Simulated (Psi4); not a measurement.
**SiHCl3 (trichlorosilane) at B3LYP/def2-SVPD**

What is the vertical singlet–triplet gap of SiHCl3 (trichlorosilane) at B3LYP/def2-SVPD? 

The results are computed with Psi4 1.11.

2 further runs of the same task are left out: 1 that didn't finish, 1 set aside as unsound or not needed. Runs told in other sessions of the task aren't counted.

**The experiment to reproduce.**

NIST CCCBDB quotes, for the gas: dipole moment 0.86 D.

The runs below are set against these values where they give the same quantity.

### 1 Starting point

SiHCl3 has 5 atoms, charge 0, and is taken as a singlet. SMILES: `Cl[SiH](Cl)Cl`. The coordinates come from a PBE0-D4/def2-TZVP relaxation.

Bond lengths: Cl1–Si2 2.030 Å, Si2–Cl3 2.030 Å, Si2–Cl4 2.030 Å, Si2–H5 1.469 Å. Angles: Cl1–Si2–Cl3 109.5°, Cl1–Si2–Cl4 109.5°, Cl3–Si2–Cl4 109.5°, Cl1–Si2–H5 109.5°, Cl3–Si2–H5 109.4°, Cl4–Si2–H5 109.4°.

### 2 Energy and forces at B3LYP/def2-SVPD

Contents of input.dat:

```
memory 2200 mb

molecule geom {
  Cl     1.690930    -0.571430     0.891880
  Si    -0.081300    -0.012690     0.075440
  Cl     0.017700     1.933700    -0.491290
  Cl    -0.476020    -1.170520    -1.544190
  H     -1.151310    -0.179060     1.068150
  symmetry c1
}

set {
  basis                def2-SVPD
  puream               true
  e_convergence        1e-09
  d_convergence        1e-08
  scf_type             pk
  dft_radial_points    99
  dft_spherical_points 590
}

e_tot, wfn = gradient("b3lyp", return_wfn=True)
oeprop(wfn, "MULLIKEN_CHARGES", "DIPOLE", "LOWDIN_CHARGES")
```

Run with:

```console
psi4 input.dat output.dat -n 1
```

output.dat (excerpt; [...] marks lines left out):

```text
[...]
  Running in c1 symmetry.
[...]
  Nuclear repulsion =  338.990847764318517
[...]
  Multiplicity = 1
[...]
  Nalpha       = 33
  Nbeta        = 33
[...]
    Number of basis functions: 113
[...]
   @RKS iter   1: -1670.34598216356108    1.25934e-01   2.80878e-03 ADIIS/DIIS
[...]
   @RKS iter   9: -1670.39528922341538   -1.25056e-11   6.23838e-09 DIIS
[...]
    Orbital Energies [Eh]
    ---------------------
    Doubly Occupied:
       1A   -101.538209     2A   -101.538201     3A   -101.538196
       4A    -66.242978     5A     -9.490961     6A     -9.490958
       7A     -9.490952     8A     -7.257536     9A     -7.257530
      10A     -7.257527    11A     -7.251274    12A     -7.251271
      13A     -7.251244    14A     -7.251242    15A     -7.251230
      16A     -7.251227    17A     -5.399664    18A     -3.763109
      19A     -3.763109    20A     -3.759503    21A     -0.886646
      22A     -0.849106    23A     -0.849105    24A     -0.562070
      25A     -0.445674    26A     -0.445673    27A     -0.442496
      28A     -0.373712    29A     -0.373711    30A     -0.352414
      31A     -0.352412    32A     -0.347853    33A     -0.337787
[...]
  @RKS Final Energy: -1670.39528922341538
   => Energetics <=
    Nuclear Repulsion Energy =            338.9908477643185165
    One-Electron Energy =               -2982.1881647102986790
    Two-Electron Energy =                1058.2686965048490038
    DFT Exchange-Correlation Energy =     -85.4666687822841737
    Empirical Dispersion Energy =           0.0000000000000000
    VV10 Nonlocal Energy =                  0.0000000000000000
    Total Energy =                      -1670.3952892234153751
[...]
  -Total Gradient:
     Atom            X                  Y                   Z
    ------   -----------------  -----------------  -----------------
       1       -0.013118758248     0.004211806206    -0.006250429415
       2        0.009654674537     0.001507742232    -0.008957466212
       3       -0.000586853927    -0.014572734580     0.004106229645
       4        0.003102456722     0.008695515270     0.011985432512
       5        0.000952826498     0.000156539395    -0.000886354029
[...]
 Multipole Moments:
 ------------------------------------------------------------------------------------
     Multipole            Electronic (a.u.)      Nuclear  (a.u.)        Total (a.u.)
 ------------------------------------------------------------------------------------
 L = 1.  Multiply by 2.5417464519 to convert [e a0] to [Debye]
 Dipole X            :          1.4305547           -1.6800177           -0.2494630
 Dipole Y            :          0.2224584           -0.2613269           -0.0388685
 Dipole Z            :         -1.3272095            1.5586836            0.2314741
 Magnitude           :                                                    0.3425242
[...]
  Mulliken Charges: (a.u.)
   Center  Symbol    Alpha    Beta     Spin     Total
       1    CL     8.72011  8.72011  0.00000 -0.44021
       2    SI     6.42600  6.42600  0.00000  1.14801
       3    CL     8.72010  8.72010  0.00000 -0.44021
       4    CL     8.72011  8.72011  0.00000 -0.44021
       5     H     0.41369  0.41369  0.00000  0.17263
   Total alpha = 33.00000, Total beta = 33.00000, Total charge = -0.00000
  Lowdin Charges: (a.u.)
   Center  Symbol    Alpha    Beta     Spin     Total
       1    CL     8.48533  8.48533  0.00000  0.02933
[...]
```

It took 17 s on 1 thread of AMD EPYC 9R45 (Zen 5), shared host; peak memory 0.78 GiB.

### 3 The triplet: the energy at UB3LYP/def2-SVPD

Contents of input.json:

```json
{
  "schema_name": "qcschema_input",
  "schema_version": 1,
  "molecule": {
    "schema_name": "qcschema_molecule",
    "schema_version": 2,
    "symbols": ["Cl", "Si", "Cl", "Cl", "H"],
    "geometry": [3.1953946, -1.0798462, 1.68540894, -0.15363473, -0.02398062, 0.14256094, 0.03344815, 3.65416341, -0.92840355, -0.89954743, -2.21196222, -2.91809618, -2.17566058, -0.33837436, 2.01851096],
    "molecular_charge": 0,
    "molecular_multiplicity": 3,
    "fix_symmetry": "c1",
    "fix_com": true,
    "fix_orientation": true
  },
  "driver": "energy",
  "model": {
    "method": "b3lyp",
    "basis": "def2-SVPD"
  },
  "keywords": {
    "reference": "uks",
    "puream": true,
    "e_convergence": 1e-09,
    "d_convergence": 1e-08,
    "scf_type": "pk",
    "dft_radial_points": 99,
    "dft_spherical_points": 590,
    "maxiter": 100,
    "scf_properties": ["DIPOLE", "QUADRUPOLE", "MAYER_INDICES"]
  }
}
```

Run with:

```console
psi4 --qcschema input.json -n 1 --memory 2200MB
```

stdout (excerpt; [...] marks lines left out):

```text
[...]
  Running in c1 symmetry.
[...]
  Nuclear repulsion =  338.990847856864434
[...]
  Multiplicity = 3
[...]
  Nalpha       = 34
  Nbeta        = 32
[...]
    Number of basis functions: 113
[...]
   @UKS iter   1: -1670.07831036167750    3.93606e-01   2.58482e-03 ADIIS/DIIS
[...]
   @UKS iter  17: -1670.12858471573895   -4.04725e-11   5.39561e-09 DIIS
[...]
   @S^2 Observed:                2.005605332E+00
[...]
  @UKS Final Energy: -1670.12858471573895
   => Energetics <=
    Nuclear Repulsion Energy =            338.9908478568644341
    One-Electron Energy =               -2981.5648240066389008
    Two-Electron Energy =                1057.9005990692235173
    DFT Exchange-Correlation Energy =     -85.4552076351880601
    Empirical Dispersion Energy =           0.0000000000000000
    VV10 Nonlocal Energy =                  0.0000000000000000
    Total Energy =                      -1670.1285847157389526
  UHF NO Occupations:
  HONO-2 :   32  A 1.9990922
  HONO-1 :   33  A 1.0000000
[...]
 Multipole Moments:
 ------------------------------------------------------------------------------------
     Multipole            Electronic (a.u.)      Nuclear  (a.u.)        Total (a.u.)
 ------------------------------------------------------------------------------------
 L = 1.  Multiply by 2.5417464519 to convert [e a0] to [Debye]
 Dipole X            :        -35.4234476           35.2714736           -0.1519740
 Dipole Y            :         -5.5094346            5.4859318           -0.0235028
 Dipole Z            :         32.8651441          -32.7241793            0.1409648
 Magnitude           :                                                    0.2086134
 L = 2.  Multiply by 1.3450342976 to convert [e a0^2] to [Debye ang]
 Quadrupole XX       :       -232.4487808          192.4184169          -40.0303639
 Quadrupole XY       :         22.0585596          -21.9674939            0.0910657
[...]
```

The result, in JSON:

```text
{
 "driver": "energy",
 "model": {
  "method": "b3lyp",
  "basis": "def2-SVPD"
 },
 "success": true,
 "return_result": -1670.128584715739,
 "properties": {
  "calcinfo_nbasis": 113,
  "calcinfo_nmo": 113,
  "calcinfo_nalpha": 34,
  "calcinfo_nbeta": 32,
  "calcinfo_natom": 5,
  "nuclear_repulsion_energy": 338.99084785686443,
  "return_energy": -1670.128584715739,
  "scf_one_electron_energy": -2981.564824006639,
  "scf_two_electron_energy": 1057.9005990692235,
  "scf_xc_energy": -85.45520763518806,
  "scf_dipole_moment": [-0.15197395204124575, -0.023502770476949486, 0.14096480366308128],
  "scf_total_energy": -1670.128584715739,
  "scf_iterations": 17
 }
}
```

It took 27 s on 1 thread of AMD EPYC 9R45 (Zen 5), shared host; peak memory 0.78 GiB.

### 4 Summary of results

At B3LYP/def2-SVPD:

| quantity | value |
| --- | --- |
| singlet: total energy | -1670.39529 Eh |
| singlet: dipole moment | 0.87 D |
| singlet: HOMO energy | -9.19 eV |
| singlet: LUMO energy | -0.65 eV |
| singlet: HOMO–LUMO gap | 8.54 eV |
| singlet: largest force on an atom | 0.779 eV/Å |
| triplet: total energy | -1670.12858 Eh |
| triplet: dipole moment | 0.53 D |
| triplet: HOMO energy (highest over α and β) | -2.14 eV |
| triplet: ⟨S²⟩ | 2.006 |
| vertical energy of the triplet above the singlet | 7.257 eV |

**Reading.** At this shape the triplet lies 7.26 eV (167 kcal/mol) above the singlet. The largest force (singlet) is 0.78 eV/Å: the shape isn't a stationary point for this species at this level. Mulliken charges (singlet) run from -0.44 on Cl1 to +1.15 on Si2; in a basis this large or diffuse they mean little. At B3LYP/def2-SVPD: The measured dipole moment is 0.86 D (NIST CCCBDB); the computed value is 0.01 D (1.2 %) too high.
